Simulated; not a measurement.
# C: further runs on the relaxed cell

Aim: for C, compare with the cell as listed and compute the optical spectrum.

A COD entry behind a cell of this session may itself be a prediction, so a difference from it is no test against experiment.

Program: an electronic-structure code. Level of theory: DFT PBE, scalar-relativistic, plane waves, PAW. These are calculated values, not measurements.

1 further run of the same task is left out (it didn't finish).

**1. The starting structure**

Symmetry: P6_3/mmc, No. 194, hexagonal system. Conventional cell: a = 2.520 Å, b = 2.520 Å, c = 12.429 Å, α = 90.00°, β = 90.00°, γ = 120.00°. Around C (site symmetry 3m) lie 4 C at 1.55 to 1.57 Å. Around C (site symmetry 3m) lie 4 C at 1.54 to 1.55 Å. C (site symmetry 3m) has 4 C at 1.55 Å as nearest neighbours.

As a file:

```
C
1.0
     2.52048    0.00000    0.00000
    -1.26024    2.18280    0.00000
     0.00000    0.00000   12.42892
C
12
Direct
  0.00000 0.00000 0.18686
  0.00000 0.00000 0.68686
  0.00000 0.00000 0.31314
  0.00000 0.00000 0.81314
  0.33333 0.66667 0.52077
  0.66667 0.33333 0.02077
  0.33333 0.66667 0.97923
  0.66667 0.33333 0.47923
  0.33333 0.66667 0.64509
  0.66667 0.33333 0.14509
  0.33333 0.66667 0.85491
  0.66667 0.33333 0.35491
```

It is the result of an earlier relaxation at this level (volume 5.70 Å³/atom; gap on the mesh: 4.44 eV).

**2. The cell as listed, for comparison**

input.yaml

```yaml
crystal:
  lattice:
    - [2.5221, 0.0, 0.0]
    - [-1.26105, 2.1842026709, 0.0]
    - [0.0, 0.0, 12.3557]
  atoms:
    - { symbol: C, position: [0.0, 0.0, 0.1875] }
    - { symbol: C, position: [0.0, 0.0, 0.6875] }
    - { symbol: C, position: [0.0, 0.0, 0.3125] }
    - { symbol: C, position: [0.0, 0.0, 0.8125] }
    - { symbol: C, position: [0.3333333333, 0.6666666667, 0.52083] }
    - { symbol: C, position: [0.6666666667, 0.3333333333, 0.02083] }
    - { symbol: C, position: [0.3333333333, 0.6666666667, 0.97917] }
    - { symbol: C, position: [0.6666666667, 0.3333333333, 0.47917] }
    - { symbol: C, position: [0.3333333333, 0.6666666667, 0.64583] }
    - { symbol: C, position: [0.6666666667, 0.3333333333, 0.14583] }
    - { symbol: C, position: [0.3333333333, 0.6666666667, 0.85417] }
    - { symbol: C, position: [0.6666666667, 0.3333333333, 0.35417] }
basis:
  ecutwfc: 420
kpoints:
  mp_grid: { grid: [12, 12, 2] }
hamiltonian:
  xc: pbe
scf:
  occupations: { method: gaussian, width: 0.02 }
output:
  forces: true
  stress: true
  eigenvalues: true
  populations: true
```

On the command line:

```bash
$ dft run input.yaml --threads 2 --pin off --max-ram 5120MiB --backend cpu --events-out ev --progress --plain --runs-dir out
```

The log of the run:

```text
Warning: RAYON_NUM_THREADS=2 ignored (pool sized by the plan → 2); use --threads N
Engine: dft, aarch64-unknown-linux-gnu
Pseudopotentials: kind: paw
Pseudopotential: C, paw, valence charge 4, recommended cutoff 420 eV (normal), C.paw
Functional definition: PBE
  parameter kappa = 0.804
  parameter beta = 0.06672455060314922
  exchange = pbe_x(kappa = kappa, mu = beta*pi^2/3)
  correlation = pbe_c(beta = beta)
Crystal: 12 atoms, lattice volume = 68.065 Å³
Basis set: ecut = 420 eV, 1355 PW (Γ), exchange–correlation on 36×36×180 points (8 copies of the dense FFT grid, shifted against one another)
Bands: 36, of which v1, the nominal top of the filled ones, is band 24 counted from 1 (23 counted from 0)
Symmetry: 24 space group operations
Space group: P63/mmc (ITA 194), of the structure as read, at distance tolerance 4.1e-5 Å
k-points: 38 of 288
Non-local potential: C, projectors of the file, l = 0: 2, l = 1: 2, l = 2: 1
PAW form: soft (Blöchl's): semilocal exchange-correlation on the pseudo side does not see the compensation charge
PAW one-centre angular grid: C, 110 points (default); XC on 64 Gauss nodes
Initial density: superposition of atomic densities (neutral atoms: chi_scale 0, normalization atom), corrected by the library's trained network
Initial wavefunctions: pseudopotential atomic-orbital guess
Functional: x = pbe(κ = 0.804, μ = 0.2195149727645171), c = pbe(β = 0.06672455060314922)
SCF iter   1: F=—  HF=-3009.604028 eV  |F-HF|=—  |Δ(HF+E_count)|=         —  Δρ=3.07e-3  dr2=3.71e-3  ethr=1.77e-3  ⟨swp⟩=6.2  Hψ=6315  notcnv=0  defer=27
preconditioner: auto → none  [insulator: Δε(μ)=4.396 eV  Ē_g=17.040 eV  σ=0.020 eV  W_gap=1.00  n_scr=10 (ndim 8)  ℏωp=31.2 eV  f_vac=0.000  D(μ)=0.00/eV (n_scr^D=0)  ε∞_Penn≈4.3]
SCF iter   2: F=—  HF=-3009.603620 eV  |F-HF|=—  |Δ(HF+E_count)|=   4.08e-4  Δρ=1.40e-3  dr2=4.19e-4  ethr=7.74e-6  ⟨swp⟩=2.0  Hψ=2708  notcnv=0  defer=194
SCF iter   3: F=—  HF=-3009.603853 eV  |F-HF|=—  |Δ(HF+E_count)|=   2.33e-4  Δρ=4.27e-4  dr2=3.97e-5  ethr=8.73e-7  ⟨swp⟩=2.7  Hψ=2078  notcnv=0  defer=194
SCF iter   4: F=—  HF=-3009.603874 eV  |F-HF|=—  |Δ(HF+E_count)|=   2.15e-5  Δρ=5.80e-5  dr2=6.64e-7  ethr=8.26e-8  ⟨swp⟩=2.5  Hψ=2034  notcnv=0  defer=194
iter 5 did not close the SCF: its close was put off for the readings that it lacked (scf_convergence_deferred on its scf_iter line)
SCF iter   5: F=-3009.603875 eV  HF=-3009.603875 eV  |F-HF|=3.67e-9  |Δ(HF+E_count)|=   9.61e-7  Δρ=4.55e-6  dr2=6.69e-9  ethr=1.38e-9  ⟨swp⟩=2.0  Hψ=1996  notcnv=0  defer=194
SCF iter   6: F=-3009.603875 eV  HF=-3009.603875 eV  |F-HF|=4.17e-10  |Δ(HF+E_count)|=   4.78e-9  Δρ=9.40e-7  dr2=2.68e-10  ethr=1.39e-11  ⟨swp⟩=7.2  Hψ=5346  notcnv=0
SCF 1 converged in 6 iterations: F = -3009.603875 eV  dr2 = 2.68e-10
SCF converged after 6 iterations
Free energy (F): -3009.603875 eV
Harris-Foulkes:  -3009.603875 eV  (|F-HF|=4.17e-10)
Internal energy: -3009.603875 eV  (E = F + TS)
E sigma→0 (E₀):  -3009.603875 eV
Fermi energy:    15.601253 eV
--- Per-component energies (eV) ---
  E_band       = 208.175728
  E_kinetic    = 1107.164692
  E_local      = -736.277891  (includes V_loc(G=0)·N_el)
  E_nonlocal   = 319.988449
  E_hartree    = 161.513517
  E_xc         = -584.640656
  E_vxc        = -725.814712  (∫ρ·V_xc dr)
  E_paw        = -1190.629655  (= ΣΔE_a)
  E_vpaw       = -79.911848  (= ΣTr[D̂ρ^β])
  E_aug_tail   = 0.000106  (compensation charges beyond the density's cutoff)
  E_ewald      = -2086.722438
  E_smearing   = -0.000000  (= −TS)
  E_closure    = 0.000000  (closes the sum)
  Σ components = -3009.603875   (vs F -3009.603875, Δ=0.00e0)
--- Forces (eV/Å), atoms counted from 1 ---
  atom   1  C     -0.00000000     0.00000000    -0.33048996
  atom   2  C     -0.00000000    -0.00000000    -0.33048996
  atom   3  C     -0.00000000     0.00000000     0.33048996
  atom   4  C     -0.00000000    -0.00000000     0.33048996
  atom   5  C      0.00000000    -0.00000000     0.02697865
  atom   6  C      0.00000000     0.00000000     0.02697865
  atom   7  C      0.00000000    -0.00000000    -0.02697865
  atom   8  C      0.00000000     0.00000000    -0.02697865
  atom   9  C      0.00000000     0.00000000    -0.31049403
  atom  10  C      0.00000000    -0.00000000    -0.31049403
  atom  11  C      0.00000000     0.00000000     0.31049403
  atom  12  C      0.00000000    -0.00000000     0.31049403
  max |Σ_I F_I| component: 9.71e-17 eV/Å
--- Stress (GPa, compression-positive) ---
       -0.647873       0.000000       0.000000
        0.000000      -0.647873       0.000000
        0.000000       0.000000       7.517924
  P = ⅓ Tr σ = 2.0741 GPa (20.741 kbar)
--- Band table (eV; the first three rows and the last of 38) ---
  k-point 0: bands = ["-8.1721", "-7.4269", "-7.3817", "-5.1621", "-5.1394", "-2.3718", "-0.0761", "3.9327", "3.9757", "9.5362", "9.6118", "10.4420", "10.4420", "10.8914", "10.8914", "11.0472", "11.0472", "12.2776", "12.2776", "12.4202", "12.4202", "13.2570", "13.4076", "13.4076", "18.7129", "18.7129", "19.0775", "19.7852", "19.7852", "20.2936", "20.2936", "20.3744", "20.9199", "21.3216", "21.3417", "21.3417"]
  k-point 1: bands = ["-7.9797", "-7.9797", "-6.4543", "-6.4543", "-3.5664", "-3.5664", "1.4361", "1.4361", "6.7410", "6.7410", "10.5732", "10.5732", "10.5732", "10.5732", "11.5883", "11.5883", "11.5883", "11.5883", "12.0734", "12.0734", "13.0772", "13.0772", "13.0772", "13.0772", "19.1083", "19.1083", "19.1083", "19.1083", "19.6841", "19.6841", "20.9491", "20.9491", "20.9491", "20.9491", "21.2061", "21.2061"]
  k-point 2: bands = ["-8.0014", "-7.2577", "-7.2120", "-4.9978", "-4.9744", "-2.2201", "0.0808", "4.0536", "4.0976", "9.5208", "9.5816", "9.6002", "10.0619", "10.0881", "10.2224", "10.5648", "10.6841", "11.5217", "11.6894", "12.0203", "12.1252", "12.6993", "12.9907", "13.1478", "18.8056", "19.1048", "19.3466", "19.7106", "20.1472", "20.2311", "20.6611", "20.8205", "21.2865", "21.4573", "21.8279", "21.8971"]
  k-point 37: bands = ["-0.9549", "-0.9549", "-0.7023", "-0.7023", "-0.4358", "-0.4358", "1.5841", "1.5841", "1.9220", "1.9220", "2.4649", "2.4649", "4.0543", "4.0543", "4.6902", "4.6902", "5.1717", "5.1717", "7.6079", "7.6079", "8.0847", "8.0847", "8.6358", "8.6358", "19.2503", "19.2503", "20.5269", "20.5269", "21.6745", "21.6745", "25.0054", "25.0054", "25.1816", "25.1816", "25.6833", "25.6833"]
--- Löwdin populations: 12 sites ---
  site symbol       q [e]
     0      C      3.9912
     1      C      3.9912
     2      C      3.9912
     3      C      3.9912
     4      C      3.9857
     5      C      3.9857
     6      C      3.9857
     7      C      3.9857
     8      C      3.9809
     9      C      3.9809
    10      C      3.9809
    11      C      3.9809
  spilling = 0.003512 (of n_electrons = 48.000000)
```

It took 3.2 s on 2 threads of Arm Neoverse V1, shared host; peak memory 0.35 GiB.

By site:

| atom | Löwdin electrons |
| --- | --- |
| C1 | 3.99 |
| C2 | 3.99 |
| C3 | 3.99 |
| C4 | 3.99 |
| C5 | 3.99 |
| C6 | 3.99 |
| C7 | 3.99 |
| C8 | 3.99 |
| C9 | 3.98 |
| C10 | 3.98 |
| C11 | 3.98 |
| C12 | 3.98 |

The Löwdin counts miss 0.17 of the 48 electrons, which the atomic orbitals do not span, so they are no charges.

**3. Changed: occupations.width 0.1, accuracy medium, ecutwfc left out**

Edit input.yaml of step 2 so:

```diff
@@ -18,4 +18,2 @@
     - { symbol: C, position: [0.6666666667, 0.3333333333, 0.35417] }
-basis:
-  ecutwfc: 420
 kpoints:
@@ -25,7 +23,7 @@
 scf:
-  occupations: { method: gaussian, width: 0.02 }
+  occupations: { method: gaussian, width: 0.1 }
 output:
   forces: true
+  eigenvalues: true
   stress: true
-  eigenvalues: true
-  populations: true
+accuracy: medium
```

On the command line:

```bash
$ dft run input.yaml --threads 2 --pin off --max-ram 5120MiB --backend cpu --events-out ev --progress --plain --runs-dir out
```

The log of the run:

```text
Warning: RAYON_NUM_THREADS=2 ignored (pool sized by the plan → 2); use --threads N
[... 8 set-up lines as earlier in the session ...]
Crystal: 12 atoms, lattice volume = 68.065 Å³
Basis set: ecut = 420 eV, 1355 PW (Γ), exchange–correlation on 36×36×180 points (8 copies of the dense FFT grid, shifted against one another)
Bands: 36, of which v1, the nominal top of the filled ones, is band 24 counted from 1 (23 counted from 0)
[... 2 set-up lines as earlier in the session ...]
k-points: 38 of 288
[... 6 set-up lines as earlier in the session ...]
SCF iter   1: F=—  HF=-3009.603772 eV  |F-HF|=—  |Δ(HF+E_count)|=         —  Δρ=3.07e-3  dr2=3.71e-3  ethr=1.77e-3  ⟨swp⟩=6.3  Hψ=6564  notcnv=0  defer=10
preconditioner: auto → none  [insulator: Δε(μ)=4.396 eV  Ē_g=17.040 eV  σ=0.100 eV  W_gap=1.00  n_scr=10 (ndim 8)  ℏωp=31.2 eV  f_vac=0.000  D(μ)=0.00/eV (n_scr^D=0)  ε∞_Penn≈4.3]
SCF iter   2: F=—  HF=-3009.603622 eV  |F-HF|=—  |Δ(HF+E_count)|=   1.51e-4  Δρ=1.40e-3  dr2=4.19e-4  ethr=7.73e-6  ⟨swp⟩=2.1  Hψ=2499  notcnv=0  defer=13
SCF iter   3: F=—  HF=-3009.603855 eV  |F-HF|=—  |Δ(HF+E_count)|=   2.33e-4  Δρ=4.24e-4  dr2=3.90e-5  ethr=8.73e-7  ⟨swp⟩=2.7  Hψ=2044  notcnv=0
automatic band count: iteration 3 solves 33 bands in place of 36: the levels show a gap, and the empty bands left out lie too high to hold charge; the band table lists the bands solved (type scf.n_extra_bands for more)
SCF iter   4: F=—  HF=-3009.603874 eV  |F-HF|=—  |Δ(HF+E_count)|=   1.91e-5  Δρ=5.80e-5  dr2=6.66e-7  ethr=8.12e-8  ⟨swp⟩=2.5  Hψ=2042  notcnv=0
iter 5 did not close the SCF: its close was put off for the readings that it lacked (scf_convergence_deferred on its scf_iter line)
SCF iter   5: F=-3009.603875 eV  HF=-3009.603875 eV  |F-HF|=3.56e-9  |Δ(HF+E_count)|=   9.58e-7  Δρ=4.69e-6  dr2=7.47e-9  ethr=1.39e-9  ⟨swp⟩=2.0  Hψ=2001  notcnv=0
SCF iter   6: F=-3009.603875 eV  HF=-3009.603875 eV  |F-HF|=4.32e-10  |Δ(HF+E_count)|=   4.89e-9  Δρ=9.78e-7  dr2=2.93e-10  ethr=1.56e-11  ⟨swp⟩=5.1  Hψ=4447  notcnv=0
SCF 1 converged in 6 iterations: F = -3009.603875 eV  dr2 = 2.93e-10
SCF converged after 6 iterations
Free energy (F): -3009.603875 eV
Harris-Foulkes:  -3009.603875 eV  (|F-HF|=4.32e-10)
Internal energy: -3009.603875 eV  (E = F + TS)
E sigma→0 (E₀):  -3009.603875 eV
Fermi energy:    15.600051 eV
--- Per-component energies (eV) ---
  E_band       = 208.175712
  E_kinetic    = 1107.164702
  E_local      = -736.277910  (includes V_loc(G=0)·N_el)
  E_nonlocal   = 319.988456
  E_hartree    = 161.513523
  E_xc         = -584.640657
  E_vxc        = -725.814714  (∫ρ·V_xc dr)
  E_paw        = -1190.629657  (= ΣΔE_a)
  E_vpaw       = -79.911850  (= ΣTr[D̂ρ^β])
  E_aug_tail   = 0.000106  (compensation charges beyond the density's cutoff)
  E_ewald      = -2086.722438
  E_smearing   = -0.000000  (= −TS)
  E_closure    = -0.000000  (closes the sum)
  Σ components = -3009.603875   (vs F -3009.603875, Δ=0.00e0)
--- Forces (eV/Å), atoms counted from 1 ---
  atom   1  C      0.00000000     0.00000000    -0.33048944
  atom   2  C      0.00000000    -0.00000000    -0.33048944
  atom   3  C      0.00000000     0.00000000     0.33048944
  atom   4  C     -0.00000000    -0.00000000     0.33048944
  atom   5  C     -0.00000000    -0.00000000     0.02697848
  atom   6  C      0.00000000     0.00000000     0.02697848
  atom   7  C     -0.00000000    -0.00000000    -0.02697848
  atom   8  C      0.00000000     0.00000000    -0.02697848
  atom   9  C      0.00000000     0.00000000    -0.31049483
  atom  10  C     -0.00000000    -0.00000000    -0.31049483
  atom  11  C     -0.00000000     0.00000000     0.31049483
  atom  12  C      0.00000000    -0.00000000     0.31049483
  max |Σ_I F_I| component: 1.67e-16 eV/Å
--- Stress (GPa, compression-positive) ---
       -0.647878      -0.000000       0.000000
        0.000000      -0.647878       0.000000
        0.000000       0.000000       7.517913
  P = ⅓ Tr σ = 2.0741 GPa (20.741 kbar)
--- Band table (eV; the first three rows and the last of 38) ---
  k-point 0: bands = ["-8.1721", "-7.4269", "-7.3817", "-5.1621", "-5.1394", "-2.3718", "-0.0761", "3.9327", "3.9757", "9.5362", "9.6118", "10.4420", "10.4420", "10.8914", "10.8914", "11.0472", "11.0472", "12.2776", "12.2776", "12.4202", "12.4202", "13.2570", "13.4076", "13.4076", "18.7129", "18.7129", "19.0775", "19.7852", "19.7852", "20.2936", "20.2937", "20.3744", "20.9199"]
  k-point 1: bands = ["-7.9797", "-7.9797", "-6.4543", "-6.4543", "-3.5664", "-3.5664", "1.4361", "1.4361", "6.7410", "6.7410", "10.5732", "10.5732", "10.5732", "10.5732", "11.5883", "11.5883", "11.5883", "11.5883", "12.0734", "12.0734", "13.0772", "13.0772", "13.0772", "13.0772", "19.1083", "19.1083", "19.1083", "19.1083", "19.6841", "19.6841", "20.9491", "20.9491", "20.9491"]
  k-point 2: bands = ["-8.0014", "-7.2577", "-7.2120", "-4.9978", "-4.9744", "-2.2201", "0.0808", "4.0536", "4.0976", "9.5208", "9.5816", "9.6002", "10.0619", "10.0881", "10.2224", "10.5648", "10.6841", "11.5217", "11.6894", "12.0203", "12.1252", "12.6993", "12.9907", "13.1478", "18.8056", "19.1048", "19.3466", "19.7106", "20.1472", "20.2311", "20.6611", "20.8205", "21.2865"]
  k-point 37: bands = ["-0.9549", "-0.9549", "-0.7023", "-0.7023", "-0.4358", "-0.4358", "1.5841", "1.5841", "1.9220", "1.9220", "2.4649", "2.4649", "4.0543", "4.0543", "4.6902", "4.6902", "5.1717", "5.1717", "7.6079", "7.6079", "8.0847", "8.0847", "8.6358", "8.6358", "19.2503", "19.2503", "20.5269", "20.5269", "21.6745", "21.6745", "25.0054", "25.0054", "25.1816"]
```

It took 2.5 s on 2 threads of Arm Neoverse V1, shared host; peak memory 0.34 GiB.

| run | ending | energy change | pressure (GPa) | gap (eV) | force (eV/Å) | cycles | time |
| --- | --- | --- | --- | --- | --- | --- | --- |
| step 2 | converged | 0 | 2.1 | 4.39 | 0.33 | 6 | 3.2 s |
| variant | converged | 0.0 meV/atom (σ→0) | 2.1 | 4.39 | 0.33 | 6 | 2.5 s |

The changed input (smearing) leaves the energy the same to the digits printed.

**4. Atoms relaxed in the listed cell**

Edit input.yaml of step 2 so:

```diff
@@ -30,2 +30,5 @@
   eigenvalues: true
-  populations: true
+relax:
+  adjacent_minimum: "off"
+  f_tol: 0.01
+  max_steps: 40
```

On the command line:

```bash
$ dft run input.yaml --threads 2 --pin off --max-ram 5120MiB --backend cpu --events-out ev --progress --plain --runs-dir out
```

The log of the run:

```text
[... 98 lines left out ...]
SCF 6 converged in 6 iterations: F = -3009.614867 eV  dr2 = 5.15e-14
relax step   6: F+E_penalty+E_count = -3009.61486737 eV  Δ(F+E_penalty+E_count) = -6.459e-6 eV  max|allowed force component| = 4.594e-4 eV/Å  Δτ_max = 0.0002 Å  (6 SCF iters, accepted)
SCF converged after 6 iterations
Free energy (F): -3009.614867 eV
Harris-Foulkes:  -3009.614867 eV  (|F-HF|=0.00e0)
Internal energy: -3009.614867 eV  (E = F + TS)
E sigma→0 (E₀):  -3009.614867 eV
Fermi energy:    15.615147 eV
--- Per-component energies (eV) ---
  E_band       = 208.131032
  E_kinetic    = 1107.147729
  E_local      = -736.481893  (includes V_loc(G=0)·N_el)
  E_nonlocal   = 319.989003
  E_hartree    = 161.600183
  E_xc         = -584.637435
  E_vxc        = -725.810746  (∫ρ·V_xc dr)
  E_paw        = -1190.630924  (= ΣΔE_a)
  E_vpaw       = -79.913533  (= ΣTr[D̂ρ^β])
  E_aug_tail   = 0.000106  (compensation charges beyond the density's cutoff)
  E_ewald      = -2086.601637
  E_smearing   = -0.000000  (= −TS)
  E_closure    = 0.000000  (closes the sum)
  Σ components = -3009.614867   (vs F -3009.614867, Δ=0.00e0)
--- Forces (eV/Å), atoms counted from 1 ---
  atom   1  C     -0.00000000     0.00000000     0.00019476
  atom   2  C      0.00000000    -0.00000000     0.00019476
  atom   3  C      0.00000000     0.00000000    -0.00019476
  atom   4  C     -0.00000000    -0.00000000    -0.00019476
  atom   5  C      0.00000000    -0.00000000     0.00045944
  atom   6  C      0.00000000     0.00000000     0.00045944
  atom   7  C      0.00000000    -0.00000000    -0.00045944
  atom   8  C     -0.00000000     0.00000000    -0.00045944
  atom   9  C     -0.00000000     0.00000000    -0.00013096
  atom  10  C      0.00000000    -0.00000000    -0.00013096
  atom  11  C     -0.00000000     0.00000000     0.00013096
  atom  12  C      0.00000000    -0.00000000     0.00013096
  max |Σ_I F_I| component: 9.71e-17 eV/Å
--- Stress (GPa, compression-positive) ---
       -0.538135       0.000000       0.000000
        0.000000      -0.538135       0.000000
        0.000000       0.000000       7.229341
  P = ⅓ Tr σ = 2.0510 GPa (20.510 kbar)
--- Band table (eV; the first three rows and the last of 38) ---
  k-point 0: bands = ["-8.1730", "-7.4441", "-7.3655", "-5.1820", "-5.1199", "-2.3732", "-0.0748", "3.9159", "3.9923", "9.5648", "9.5831", "10.4443", "10.4443", "10.9421", "10.9421", "10.9934", "10.9934", "12.2909", "12.2909", "12.3948", "12.3948", "13.2635", "13.4004", "13.4004", "18.7293", "18.7293", "19.0592", "19.8420", "19.8420", "20.2559", "20.2559", "20.4736", "20.8239", "21.3530", "21.3530", "21.3873"]
  k-point 1: bands = ["-7.9809", "-7.9809", "-6.4543", "-6.4543", "-3.5668", "-3.5668", "1.4364", "1.4364", "6.7409", "6.7409", "10.5773", "10.5773", "10.5773", "10.5773", "11.5817", "11.5817", "11.5817", "11.5817", "12.0759", "12.0759", "13.0698", "13.0698", "13.0698", "13.0698", "19.1285", "19.1285", "19.1285", "19.1285", "19.6863", "19.6863", "20.9505", "20.9505", "20.9505", "20.9505", "21.2306", "21.2306"]
  k-point 2: bands = ["-8.0023", "-7.2744", "-7.1963", "-5.0170", "-4.9556", "-2.2216", "0.0821", "4.0373", "4.1135", "9.5516", "9.5531", "9.6032", "10.0631", "10.1364", "10.1685", "10.6162", "10.6299", "11.5372", "11.6639", "12.0355", "12.1006", "12.6923", "12.9951", "13.1419", "18.8304", "19.1179", "19.3275", "19.7635", "20.0915", "20.2858", "20.6209", "20.9196", "21.2980", "21.3825", "21.7854", "21.9599"]
  k-point 37: bands = ["-0.9790", "-0.9790", "-0.6092", "-0.6092", "-0.5033", "-0.5033", "1.5997", "1.5997", "1.8878", "1.8878", "2.4591", "2.4591", "4.0952", "4.0952", "4.6841", "4.6841", "5.1468", "5.1468", "7.6001", "7.6001", "8.1461", "8.1461", "8.5849", "8.5849", "19.2742", "19.2742", "20.4465", "20.4465", "21.7617", "21.7617", "25.0283", "25.0283", "25.1150", "25.1150", "25.7421", "25.7421"]
--- Relaxed structure (6 steps of the walk, 6 accepted, 0 SCFs on fresh bases) ---
  F+E_penalty+E_count = -3009.61486737 eV   max|allowed force component| = 4.594e-4 eV/Å
  atoms:
    - { symbol: C, position: [2.376616138768942e-34, -2.8611087777758016e-34, 0.18683076278026617] }
    - { symbol: C, position: [-1.2117261405605947e-34, 2.9437732368447652e-34, 0.6868307627802662] }
    - { symbol: C, position: [2.4894732135863046e-34, -2.126313586051679e-34, 0.3131692372197339] }
    - { symbol: C, position: [-3.52359850581473e-34, 2.3926768430516737e-34, 0.8131692372197339] }
    - { symbol: C, position: [0.33333333333333326, 0.6666666666666665, 0.5207364952492167] }
    - { symbol: C, position: [0.6666666666666666, 0.33333333333333326, 0.020736495249216676] }
    - { symbol: C, position: [0.33333333333333326, 0.6666666666666665, 0.9792635047507835] }
    - { symbol: C, position: [0.6666666666666666, 0.33333333333333326, 0.4792635047507834] }
    - { symbol: C, position: [0.33333333333333326, 0.6666666666666665, 0.6450910317102128] }
    - { symbol: C, position: [0.6666666666666666, 0.33333333333333326, 0.14509103171021265] }
    - { symbol: C, position: [0.33333333333333326, 0.6666666666666665, 0.8549089682897876] }
    - { symbol: C, position: [0.6666666666666666, 0.33333333333333326, 0.3549089682897874] }
```

Wall time 15 s (2 threads of Arm Neoverse V1, shared host); peak memory 0.34 GiB.

(Part 1 of 2 ends here.)
